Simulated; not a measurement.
AgB2:

```
Ag B
1.0
     3.00000    0.00000    0.00000
    -1.50000    2.59808    0.00000
     0.00000    0.00000    3.24000
Ag B
1 2
Cartesian
  0.0000 0.0000 0.0000
  1.5000 0.8660 1.6200
  0.0000 1.7321 1.6200
```

* Program: an electronic-structure code
* Task: relaxation of cell and atoms
* Functional: PBEsol
* Potentials or basis: built-in PAW
* Cutoff: 420 eV (not typed: the program's choice for these potentials)
* k mesh: 10 × 10 × 8
* Occupations: fermi-dirac, width 0.05 eV
* Spin: no spin polarisation

At the start: volume 8.42 Å³/atom.

Task: Where does the relaxation end?

Result: It ends after 13 steps and the volume is 10.33 Å³/atom (+22.7 %); space group P6/mmm (No. 191, to 0.05 Å).

Step by step:
| step | energy change (eV) | largest force (eV/Å) | volume (Å³) |
| --- | --- | --- | --- |
| 1 | 0.0000 | 0.0000 | 25.25 |
| 2 | -0.5327 | 0.0000 | 27.30 |
| 3 | -0.7897 | 0.0000 | 28.86 |
| 4 | -0.9096 | 0.0000 | 29.07 |
| 5 | -0.9724 | 0.0000 | 30.35 |
| 6 | -0.9729 | 0.0000 | 30.54 |
| 7 | -0.9729 | 0.0000 | 30.54 |
| 8 | -1.0089 | 0.0000 | 30.54 |
| 9 | -1.0147 | 0.0000 | 30.85 |
| 10 | -1.0152 | 0.0000 | 30.97 |
| 11 | -1.0156 | 0.0000 | 30.97 |
| 12 | -1.0156 | 0.0000 | 30.98 |
| 13 | -1.0156 | 0.0000 | 30.98 |

Final structure:
```
Ag B
1.0
     3.00215    0.00000    0.00000
    -1.50107    2.59994    0.00000
     0.00000    0.00000    3.96905
Ag B
1 2
Cartesian
  0.0000 0.0000 0.0000
  1.5011 0.8666 1.9845
  0.0000 1.7333 1.9845
```

Caveat: the volume moved by over 15 %; the plane-wave basis is chosen anew once the cell has moved, so the energies of steps on either side of that aren't comparable; the PAW data sets come from PBE, with cores solved anew for the run's functional, which leaves a small shift of forces and pressure.

Cost: the PBEsol cell relaxation behind this (3 atoms in its input) took 13 s of wall time on 2 threads of Arm Neoverse V2, with a peak memory of 0.32 GiB. The command was `dft run input.yaml --threads 2 --pin off --max-ram 5632MiB --backend cpu --events-out ev --progress --plain --runs-dir out`. The host was shared, and the program was a development build.
